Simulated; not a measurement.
# SiC (Moissanite 6O SiC): field gradients as cell or settings change, part 2 of 4

Aim: follow the field gradients at the nuclei of SiC (Moissanite 6O SiC) through further changes. The cell is a refined structure from the COD. Its positions were relaxed in an earlier run. Planned: z stretched by -3 %, ions relaxed; z stretched by -2 %, ions relaxed; z stretched by -1 %, ions relaxed; z stretched by +1 %, ions relaxed.

DFT, PBE, plane-wave PAW, default files, scalar-relativistic, frozen cores.

### 3 Z stretched by -2 %, ions relaxed

Contents of input.yaml:

```yaml
crystal:
  lattice:
    - [1.5389, -2.6675, 0.0]
    - [1.5389, 2.6675, 0.0]
    - [0.0, 0.0, 14.819462]
  atoms:
    - { symbol: Si, position: [0.1666621198, 0.8333378802, 0.857721671] }
    - { symbol: Si, position: [0.8333378802, 0.1666621198, 0.357721671] }
    - { symbol: Si, position: [0.5001149755, 0.4998850245, 0.5245068537] }
    - { symbol: Si, position: [0.4998850245, 0.5001149755, 0.0245068537] }
    - { symbol: Si, position: [0.8334421547, 0.1665578453, 0.6912250793] }
    - { symbol: Si, position: [0.1665578453, 0.8334421547, 0.1912250793] }
    - { symbol: C, position: [0.5001801521, 0.4998198479, 0.6498133104] }
    - { symbol: C, position: [0.4998198479, 0.5001801521, 0.1498133104] }
    - { symbol: C, position: [0.1666200546, 0.8333799454, 0.9826819004] }
    - { symbol: C, position: [0.8333799454, 0.1666200546, 0.4826819004] }
    - { symbol: C, position: [0.8333970485, 0.1666029515, 0.8161911851] }
    - { symbol: C, position: [0.1666029515, 0.8333970485, 0.3161911851] }
kpoints:
  mp_grid: { grid: [16, 16, 3] }
scf:
  occupations: { method: fermi_dirac, width: 0.02 }
hamiltonian:
  xc: pbe
  pseudopotentials: { kind: paw, frozen_core: stored }
output:
  forces: true
  stress: true
  populations: true
  efg: {}
relax:
  f_tol: 0.02
  max_steps: 60
```

Started as:

```
dft run input.yaml --threads 4 --pin off --max-ram 8192MiB --backend cpu --events-out ev --progress --plain --runs-dir out
```

Standard output:

```text
Warning: output.stress: scf.convergence.dr2_threshold = 1e-7 eV (the SCF's general default) is looser than the 1.2e-9 eV advised for a printed stress (1e-10 eV for each atom of the cell: 12). What an SCF threshold leaves in a stress goes as its square root, and in the free energy as the threshold itself, and one threshold admits the most on a small cell: of the crystals measured, under no hybrid functional and no lock of the moments, on runs that ended without the residual-converged pass, on stresses that held no estimate of that error, the worst erred by over 100 MPa in a component at 1e-7 eV an atom and by under 5 at 1e-10. Every solve of this run answers to scf.convergence.dr2_threshold, and the tensor of one is reported: a single SCF on the reported geometry and on this run's grids (its basis.xc_grid and basis.ecutrho_ratio typed), with scf.convergence.dr2_threshold at 1.2e-9 eV or tighter, prints it and tightens no other solve. Else set scf.convergence.dr2_threshold to 1.2e-9 eV or tighter. The threshold is an SCF's pass mark: one that does not reach it within its budget of iterations ends unconverged, or closes short of it on a stop that the run arms, and scf.convergence.dr2_threshold's page says what that costs each kind of run
Warning: RAYON_NUM_THREADS=4 ignored (pool sized by the plan → 4); use --threads N
Engine: dft, x86_64-unknown-linux-gnu
Pseudopotentials: kind: paw
Pseudopotential: Si, paw, valence charge 4, recommended cutoff 420 eV (normal), Si.paw
Pseudopotential: C, paw, valence charge 4, recommended cutoff 420 eV (normal), C.paw
Functional definition: PBE
  parameter kappa = 0.804
  parameter beta = 0.06672455060314922
  exchange = pbe_x(kappa = kappa, mu = beta*pi^2/3)
  correlation = pbe_c(beta = beta)
Crystal: 12 atoms, lattice volume = 121.668 Å³
Basis set: ecut = 420 eV, 2365 PW (Γ), exchange–correlation on 48×48×200 points (8 copies of the dense FFT grid, shifted against one another)
Bands: 36, of which v1, the nominal top of the filled ones, is band 24 counted from 1 (23 counted from 0)
Symmetry: 4 space group operations
Space group: Cmc21 (ITA 36), of the structure as read, at distance tolerance 5.0e-5 Å
k-points: 146 of 768 (time reversal used)
Non-local potential: Si, projectors of the file, l = 0: 2, l = 1: 2, l = 2: 2
Non-local potential: C, projectors of the file, l = 0: 2, l = 1: 2, l = 2: 1
PAW form: soft (Blöchl's): semilocal exchange-correlation on the pseudo side does not see the compensation charge
PAW one-centre angular grid: Si, 110 points (default); XC on 64 Gauss nodes
PAW one-centre angular grid: C, 110 points (default); XC on 64 Gauss nodes
Initial density: superposition of atomic densities (neutral atoms: chi_scale 0, normalization atom), corrected by the library's trained network
Initial wavefunctions: pseudopotential atomic-orbital guess
Functional: x = pbe(κ = 0.804, μ = 0.2195149727645171), c = pbe(β = 0.06672455060314922)
SCF iter   1: F=—  HF=-5322.810387 eV  |F-HF|=—  |Δ(HF+E_count)|=         —  Δρ=2.48e-3  dr2=7.67e-3  ethr=1.77e-3  ⟨swp⟩=7.0  Hψ=27594  notcnv=0  defer=74
preconditioner: auto → none  [insulator: Δε(μ)=1.962 eV  Ē_g=12.088 eV  σ=0.020 eV  W_gap=1.00  n_scr=10 (ndim 8)  ℏωp=23.3 eV  f_vac=0.000  D(μ)=0.00/eV (n_scr^D=0)  ε∞_Penn≈4.7]
SCF iter   2: F=—  HF=-5322.809905 eV  |F-HF|=—  |Δ(HF+E_count)|=   4.81e-4  Δρ=7.52e-4  dr2=3.16e-4  ethr=1.60e-5  ⟨swp⟩=2.2  Hψ=9918  notcnv=0  defer=1055
SCF iter   3: F=—  HF=-5322.810213 eV  |F-HF|=—  |Δ(HF+E_count)|=   3.08e-4  Δρ=2.87e-4  dr2=4.03e-5  ethr=6.59e-7  ⟨swp⟩=2.7  Hψ=8092  notcnv=0  defer=1055
iter 4 did not close the SCF: its close was put off for the readings that it lacked (scf_convergence_deferred on its scf_iter line)
SCF iter   4: F=-5322.810286 eV  HF=-5322.810288 eV  |F-HF|=2.27e-6  |Δ(HF+E_count)|=   7.49e-5  Δρ=4.28e-5  dr2=4.71e-6  ethr=8.40e-8  ⟨swp⟩=2.0  Hψ=7652  notcnv=0  defer=1055
iter 5 did not close the SCF: its close was put off for the readings that it lacked (scf_convergence_deferred on its scf_iter line)
SCF iter   5: F=-5322.810289 eV  HF=-5322.810289 eV  |F-HF|=1.80e-7  |Δ(HF+E_count)|=   3.58e-7  Δρ=1.38e-5  dr2=1.73e-7  ethr=9.81e-9  ⟨swp⟩=2.0  Hψ=6742  notcnv=0  defer=1055
SCF iter   6: F=-5322.810289 eV  HF=-5322.810289 eV  |F-HF|=6.65e-9  |Δ(HF+E_count)|=   2.37e-7  Δρ=3.00e-6  dr2=7.17e-9  ethr=3.60e-10  ⟨swp⟩=1.0  Hψ=13380  notcnv=0
SCF 1 converged in 6 iterations: F = -5322.810289 eV  dr2 = 7.17e-9
relax step   1: F+E_penalty+E_count = -5322.81028879 eV  Δ(F+E_penalty+E_count) = +0.000e0 eV  max|allowed force component| = 2.535e-1 eV/Å  Δτ_max = 0.0000 Å  (6 SCF iters, dr2 threshold 1.00e-5 eV, accepted)
Initial density: handed on by an earlier stage of this run
Initial wavefunctions: those handed on with the density
iter 1 solved again at ethr=6.90e-7 eV; its pass at ethr=3.10e-3 eV (dr2=3.31e-4 eV) is discarded
SCF iter   1: F=—  HF=-5322.815532 eV  |F-HF|=—  |Δ(HF+E_count)|=         —  Δρ=5.78e-4  dr2=3.59e-4  ethr=6.90e-7  ⟨swp⟩=2.8  Hψ=16960  notcnv=0  defer=1050
preconditioner: auto → none  [insulator: Δε(μ)=1.959 eV  Ē_g=12.097 eV  σ=0.020 eV  W_gap=1.00  n_scr=10 (ndim 8)  ℏωp=23.3 eV  f_vac=0.000  D(μ)=0.00/eV (n_scr^D=0)  ε∞_Penn≈4.7]
SCF iter   2: F=—  HF=-5322.815341 eV  |F-HF|=—  |Δ(HF+E_count)|=   1.91e-4  Δρ=1.75e-4  dr2=2.48e-5  ethr=6.90e-7  ⟨swp⟩=2.4  Hψ=7158  notcnv=0  defer=1050
iter 3 did not close the SCF: its close was put off for the readings that it lacked (scf_convergence_deferred on its scf_iter line)
SCF iter   3: F=-5322.815334 eV  HF=-5322.815334 eV  |F-HF|=1.13e-7  |Δ(HF+E_count)|=   6.66e-6  Δρ=3.80e-5  dr2=9.42e-7  ethr=5.16e-8  ⟨swp⟩=2.4  Hψ=7191  notcnv=0  defer=1050
iter 4 did not close the SCF: its close was put off for the readings that it lacked (scf_convergence_deferred on its scf_iter line)
SCF iter   4: F=-5322.815334 eV  HF=-5322.815334 eV  |F-HF|=2.96e-7  |Δ(HF+E_count)|=   1.68e-7  Δρ=1.05e-5  dr2=3.67e-7  ethr=1.96e-9  ⟨swp⟩=2.0  Hψ=6815  notcnv=0  defer=1050
iter 5 did not close the SCF: its close was put off for the readings that it lacked (scf_convergence_deferred on its scf_iter line)
SCF iter   5: F=-5322.815334 eV  HF=-5322.815334 eV  |F-HF|=5.64e-11  |Δ(HF+E_count)|=   7.93e-8  Δρ=9.81e-7  dr2=7.14e-10  ethr=7.64e-10  ⟨swp⟩=2.1  Hψ=6605  notcnv=0  defer=1050
SCF iter   6: F=-5322.815334 eV  HF=-5322.815334 eV  |F-HF|=3.00e-11  |Δ(HF+E_count)|=  2.20e-10  Δρ=2.94e-7  dr2=8.75e-11  ethr=1.49e-12  ⟨swp⟩=1.0  Hψ=13548  notcnv=0
SCF 2 converged in 6 iterations: F = -5322.815334 eV  dr2 = 8.75e-11
relax step   2: F+E_penalty+E_count = -5322.81533412 eV  Δ(F+E_penalty+E_count) = -5.045e-3 eV  max|allowed force component| = 1.564e-1 eV/Å  Δτ_max = 0.0025 Å  (6 SCF iters, dr2 threshold 4.02e-6 eV, accepted)
SCF iter   1: F=—  HF=-5322.819124 eV  |F-HF|=—  |Δ(HF+E_count)|=         —  Δρ=9.75e-4  dr2=1.02e-3  ethr=2.16e-5  ⟨swp⟩=3.0  Hψ=13118  notcnv=0  defer=1047
preconditioner: auto → none  [insulator: Δε(μ)=1.915 eV  Ē_g=12.097 eV  σ=0.020 eV  W_gap=1.00  n_scr=10 (ndim 8)  ℏωp=23.3 eV  f_vac=0.000  D(μ)=0.00/eV (n_scr^D=0)  ε∞_Penn≈4.7]
SCF iter   2: F=—  HF=-5322.818670 eV  |F-HF|=—  |Δ(HF+E_count)|=   4.55e-4  Δρ=3.00e-4  dr2=7.24e-5  ethr=2.13e-6  ⟨swp⟩=2.4  Hψ=9815  notcnv=0  defer=1047
SCF iter   3: F=—  HF=-5322.818650 eV  |F-HF|=—  |Δ(HF+E_count)|=   1.95e-5  Δρ=6.27e-5  dr2=2.04e-6  ethr=1.51e-7  ⟨swp⟩=2.4  Hψ=7189  notcnv=0  defer=1047
iter 4 did not close the SCF: its close was put off for the readings that it lacked (scf_convergence_deferred on its scf_iter line)
SCF iter   4: F=-5322.818650 eV  HF=-5322.818651 eV  |F-HF|=5.55e-7  |Δ(HF+E_count)|=   4.90e-7  Δρ=1.05e-5  dr2=6.25e-7  ethr=4.25e-9  ⟨swp⟩=2.2  Hψ=6943  notcnv=0  defer=1047
iter 5 did not close the SCF: its close was put off for the readings that it lacked (scf_convergence_deferred on its scf_iter line)
SCF iter   5: F=-5322.818650 eV  HF=-5322.818650 eV  |F-HF|=6.37e-12  |Δ(HF+E_count)|=   1.56e-7  Δρ=1.59e-6  dr2=1.86e-9  ethr=1.30e-9  ⟨swp⟩=2.0  Hψ=6585  notcnv=0  defer=1047
SCF iter   6: F=-5322.818650 eV  HF=-5322.818650 eV  |F-HF|=1.55e-11  |Δ(HF+E_count)|=  5.93e-10  Δρ=4.10e-7  dr2=9.62e-11  ethr=3.87e-12  ⟨swp⟩=1.0  Hψ=13515  notcnv=0
SCF 3 converged in 6 iterations: F = -5322.818650 eV  dr2 = 9.62e-11
relax step   3: F+E_penalty+E_count = -5322.81865041 eV  Δ(F+E_penalty+E_count) = -3.316e-3 eV  max|allowed force component| = 2.540e-3 eV/Å  Δτ_max = 0.0039 Å  (6 SCF iters, dr2 threshold 1.53e-6 eV, accepted)
iter 1 solved again at ethr=3.35e-11 eV; its pass at ethr=3.10e-3 eV (dr2=1.61e-8 eV) is discarded
SCF iter   1: F=—  HF=-5322.818702 eV  |F-HF|=—  |Δ(HF+E_count)|=         —  Δρ=5.33e-6  dr2=1.89e-8  ethr=3.35e-11  ⟨swp⟩=2.0  Hψ=17479  notcnv=0  defer=1047
preconditioner: auto → none  [insulator: Δε(μ)=1.920 eV  Ē_g=12.097 eV  σ=0.020 eV  W_gap=1.00  n_scr=10 (ndim 8)  ℏωp=23.3 eV  f_vac=0.000  D(μ)=0.00/eV (n_scr^D=0)  ε∞_Penn≈4.7]
iter 2 did not close the SCF: its close was put off for the readings that it lacked (scf_convergence_deferred on its scf_iter line)
SCF iter   2: F=-5322.818650 eV  HF=-5322.818650 eV  |F-HF|=6.68e-9  |Δ(HF+E_count)|=   5.20e-5  Δρ=3.01e-6  dr2=1.10e-8  ethr=3.35e-11  ⟨swp⟩=3.0  Hψ=10612  notcnv=0  defer=1047
iter 3 did not close the SCF: its close was put off for the readings that it lacked (scf_convergence_deferred on its scf_iter line)
SCF iter   3: F=-5322.818650 eV  HF=-5322.818650 eV  |F-HF|=9.98e-10  |Δ(HF+E_count)|=   1.74e-9  Δρ=1.89e-6  dr2=2.72e-9  ethr=2.28e-11  ⟨swp⟩=2.1  Hψ=6806  notcnv=0  defer=1047
iter 4 did not close the SCF: its close was put off for the readings that it lacked (scf_convergence_deferred on its scf_iter line)
SCF iter   4: F=-5322.818650 eV  HF=-5322.818650 eV  |F-HF|=3.50e-10  |Δ(HF+E_count)|=  1.65e-10  Δρ=1.33e-6  dr2=1.22e-9  ethr=5.67e-12  ⟨swp⟩=1.0  Hψ=4209  notcnv=0  defer=1047
iter 5 did not close the SCF: its close was put off for the readings that it lacked (scf_convergence_deferred on its scf_iter line)
SCF iter   5: F=-5322.818650 eV  HF=-5322.818650 eV  |F-HF|=1.82e-12  |Δ(HF+E_count)|=  6.37e-12  Δρ=1.25e-7  dr2=9.06e-12  ethr=2.54e-12  ⟨swp⟩=2.4  Hψ=7337  notcnv=0  defer=1047
SCF iter   6: F=-5322.818650 eV  HF=-5322.818650 eV  |F-HF|=3.64e-12  |Δ(HF+E_count)|=  2.73e-12  Δρ=1.56e-7  dr2=1.45e-11  ethr=1.00e-12  ⟨swp⟩=1.0  Hψ=10049  notcnv=0
SCF 4 converged in 6 iterations: F = -5322.818650 eV  dr2 = 1.45e-11
relax step   4: F+E_penalty+E_count = -5322.81865041 eV  Δ(F+E_penalty+E_count) = -2.728e-11 eV  max|allowed force component| = 2.543e-3 eV/Å  Δτ_max = 0.0000 Å  (6 SCF iters, accepted)
NSCF: frozen V_eff on 146 k-points
the band table was solved once a step of the walk had ended and its energy, with any forces and stress, was formed, with the checks that follow a solve (29268 applications of the Hamiltonian). They found nothing against the state; the energy, forces and stress were not computed again (output.eigenvalues in the input reference)
SCF converged after 6 iterations
Free energy (F): -5322.818650 eV
Harris-Foulkes:  -5322.818650 eV  (|F-HF|=3.64e-12)
Internal energy: -5322.818650 eV  (E = F + TS)
E sigma→0 (E₀):  -5322.818650 eV
Fermi energy:    10.826488 eV
--- Per-component energies (eV) ---
  E_band       = 181.986664
  E_kinetic    = 821.027363
  E_local      = -620.912685  (includes V_loc(G=0)·N_el)
  E_nonlocal   = 312.591622
  E_hartree    = 192.140524
  E_xc         = -635.265611
  E_vxc        = -659.146637  (∫ρ·V_xc dr)
  E_paw        = -3673.089949  (= ΣΔE_a)
  E_vpaw       = -55.854130  (= ΣTr[D̂ρ^β])
  E_aug_tail   = 0.000080  (compensation charges beyond the density's cutoff)
  E_ewald      = -1719.309995
  E_smearing   = -0.000000  (= −TS)
  E_closure    = -0.000000  (closes the sum)
  Σ components = -5322.818650   (vs F -5322.818650, Δ=0.00e0)
--- Forces (eV/Å), atoms counted from 1 ---
  atom   1  Si     0.00000000     0.00001072    -0.00053999
  atom   2  Si     0.00000000    -0.00001072    -0.00053999
  atom   3  Si     0.00000000    -0.00000027     0.00186961
  atom   4  Si     0.00000000     0.00000027     0.00186961
  atom   5  Si     0.00000000     0.00001610    -0.00229774
  atom   6  Si     0.00000000    -0.00001610    -0.00229774
  atom   7  C      0.00000000    -0.00000538     0.00094446
  atom   8  C      0.00000000     0.00000538     0.00094446
  atom   9  C      0.00000000    -0.00001910    -0.00251958
  atom  10  C      0.00000000     0.00001910    -0.00251958
  atom  11  C      0.00000000    -0.00001293     0.00254237
  atom  12  C      0.00000000     0.00001293     0.00254237
  max |Σ_I F_I| component: 1.73e-6 eV/Å
--- Stress (GPa, compression-positive) ---
        4.882430       0.000000      -0.000000
        0.000000       4.587605       0.000000
       -0.000000       0.000000      14.386421
  P = ⅓ Tr σ = 7.9522 GPa (79.522 kbar)
--- PAW observables at the nuclei: V_zz in 10²¹ V/m², potentials from the cell's mean, atoms counted from 1 ---
  atom   1  Si V_zz =    -0.087122   η = 0.0453   by run symmetry: allowed
            electrostatic potential = -1362.562982 V   contact ρ = none
  atom   2  Si V_zz =    -0.087122   η = 0.0453   by run symmetry: allowed
            electrostatic potential = -1362.562982 V   contact ρ = none
  atom   3  Si V_zz =    -0.410752   η = 0.0082   by run symmetry: allowed
            electrostatic potential = -1362.503172 V   contact ρ = none
  atom   4  Si V_zz =    -0.410752   η = 0.0082   by run symmetry: allowed
            electrostatic potential = -1362.503172 V   contact ρ = none
  atom   5  Si V_zz =    -0.033353   η = 0.1319   by run symmetry: allowed
            electrostatic potential = -1362.568842 V   contact ρ = none
  atom   6  Si V_zz =    -0.033353   η = 0.1319   by run symmetry: allowed
            electrostatic potential = -1362.568842 V   contact ρ = none
  atom   7  C  V_zz =    -0.070711   η = 0.1871   by run symmetry: allowed
            electrostatic potential = -419.105965 V   contact ρ = none
  atom   8  C  V_zz =    -0.070711   η = 0.1871   by run symmetry: allowed
            electrostatic potential = -419.105965 V   contact ρ = none
  atom   9  C  V_zz =    -0.230322   η = 0.0560   by run symmetry: allowed
            electrostatic potential = -419.004760 V   contact ρ = none
  atom  10  C  V_zz =    -0.230322   η = 0.0560   by run symmetry: allowed
            electrostatic potential = -419.004760 V   contact ρ = none
  atom  11  C  V_zz =    -0.278627   η = 0.0454   by run symmetry: allowed
            electrostatic potential = -419.078805 V   contact ρ = none
  atom  12  C  V_zz =    -0.278627   η = 0.0454   by run symmetry: allowed
            electrostatic potential = -419.078805 V   contact ρ = none
--- Band table (eV; the first three rows and the last of 146) ---
  k-point 0: bands = ["-5.8356", "-5.2929", "-5.2490", "-3.6824", "-3.6501", "-2.0516", "1.1543", "3.6235", "3.6670", "7.5227", "7.5570", "8.4927", "8.5017", "8.6866", "8.6951", "8.8118", "8.8204", "9.3059", "9.3132", "9.3949", "9.4022", "9.7190", "9.7254", "9.8825", "14.8420", "15.0200", "15.4711", "15.9934", "16.3164", "16.4294", "16.6383", "16.6494", "16.8900", "16.9009", "17.1970", "17.2068"]
  k-point 1: bands = ["-5.7724", "-5.5838", "-4.8395", "-4.2994", "-2.9802", "-2.3485", "1.5508", "2.4780", "4.9261", "6.2482", "8.5207", "8.5297", "8.6008", "8.6096", "8.6973", "8.9389", "8.9471", "9.1364", "9.1442", "9.5423", "9.5492", "9.5540", "9.6718", "9.6784", "14.8744", "14.9583", "15.5933", "15.8354", "16.4219", "16.4937", "16.6831", "16.6942", "16.8018", "16.8128", "17.2509", "17.2609"]
  k-point 2: bands = ["-5.7675", "-5.2259", "-5.1817", "-3.6189", "-3.5864", "-1.9952", "1.2170", "3.6661", "3.7099", "7.4831", "7.5237", "8.0944", "8.3421", "8.3521", "8.4629", "8.5832", "8.6891", "9.0682", "9.1592", "9.2595", "9.3370", "9.4700", "9.7006", "9.8310", "15.0695", "15.2557", "15.6164", "16.1194", "16.4236", "16.4491", "16.5265", "16.7154", "16.8141", "16.9796", "17.1286", "17.2410"]
  k-point 145: bands = ["-2.3270", "-2.2526", "-1.8592", "-1.6449", "-1.0920", "-0.8853", "1.2151", "1.3415", "2.0998", "2.2247", "2.6829", "2.8766", "5.4197", "5.5517", "6.4513", "6.4522", "6.4951", "6.5984", "7.1534", "7.5282", "7.9762", "8.2193", "8.3038", "8.5795", "11.8095", "11.8828", "13.0749", "13.3924", "14.6035", "14.9183", "15.1531", "15.6731", "16.7242", "16.9672", "17.2511", "17.7034"]
--- Relaxed structure (4 steps of the walk, 4 accepted, 0 SCFs on fresh bases) ---
  F+E_penalty+E_count = -5322.81865041 eV   max|allowed force component| = 2.543e-3 eV/Å
  atoms:
    - { symbol: Si, position: [0.1666597893108907, 0.8333402106891092, 0.8573095257114888] }
    - { symbol: Si, position: [0.8333402106891092, 0.1666597893108907, 0.3573095257114888] }
    - { symbol: Si, position: [0.5001376961034386, 0.4998623038965614, 0.5241611560777116] }
    - { symbol: Si, position: [0.4998623038965614, 0.5001376961034386, 0.024161156077711604] }
    - { symbol: Si, position: [0.8334571530716088, 0.16654284692839122, 0.6908077291012311] }
    - { symbol: Si, position: [0.16654284692839122, 0.8334571530716088, 0.19080772910123123] }
    - { symbol: C, position: [0.5001989224537537, 0.4998010775462463, 0.6502305164967481] }
    - { symbol: C, position: [0.4998010775462463, 0.5001989224537537, 0.1502305164967482] }
    - { symbol: C, position: [0.1666008705838683, 0.8333991294161317, 0.9830674458436639] }
    - { symbol: C, position: [0.8333991294161317, 0.1666008705838683, 0.4830674458436638] }
    - { symbol: C, position: [0.8333986303035928, 0.16660136969640715, 0.8165636266691563] }
    - { symbol: C, position: [0.16660136969640715, 0.8333986303035928, 0.3165636266691564] }
--- Löwdin populations: 12 sites ---
  site symbol       q [e]
     0     Si      2.9307
     1     Si      2.9307
     2     Si      2.9286
     3     Si      2.9286
     4     Si      2.9147
     5     Si      2.9147
     6      C      5.0061
     7      C      5.0061
     8      C      4.9933
     9      C      4.9933
    10      C      4.9905
    11      C      4.9905
  spilling = 0.009838 (of n_electrons = 48.000000)
```

It took 38 s on 4 threads of Intel Xeon Platinum 8488C (Sapphire Rapids), shared host; peak memory 0.89 GiB.

Step by step:

| step | energy change (eV) | largest force component (eV/Å) |
| --- | --- | --- |
| 1 | 0.0000 | 0.254 |
| 2 | -0.0050 | 0.156 |
| 3 | -0.0084 | 0.003 |
| 4 | -0.0084 | 0.003 |

Atom 5 and its like (Si) moved farthest, 0.006 Å; the mean move was 0.006 Å.

At the end: gap on the mesh 1.92 eV, largest force 0.003 eV/Å, pressure 8.0 GPa.

Against step 2 (V_zz in 10²¹ V/m²):

| site | atoms | V_zz, step 2 | V_zz, step 3 | η, step 2 | η, step 3 |
| --- | --- | --- | --- | --- | --- |
| Si1 | 1, 2 | -0.21 | -0.087 | 0.02 | 0.05 |
| Si3 | 3, 4 | -0.58 | -0.41 | 0.01 | 0.01 |
| Si5 | 5, 6 | -0.14 | -0.033 | 0.02 | 0.13 |
| C7 | 7, 8 | -0.21 | -0.071 | 0.06 | 0.19 |
| C9 | 9, 10 | -0.38 | -0.23 | 0.03 | 0.06 |
| C11 | 11, 12 | -0.43 | -0.28 | 0.03 | 0.05 |

The sizes of the gradients above 0.15 moved by 39 % in the median, 67 % at the site that moves most (small gradients counted from 0.15; C7, -0.21 to -0.071). With rigid cores the core electrons don't respond to the crystal's field.

(Continued in part 3 of 4.)
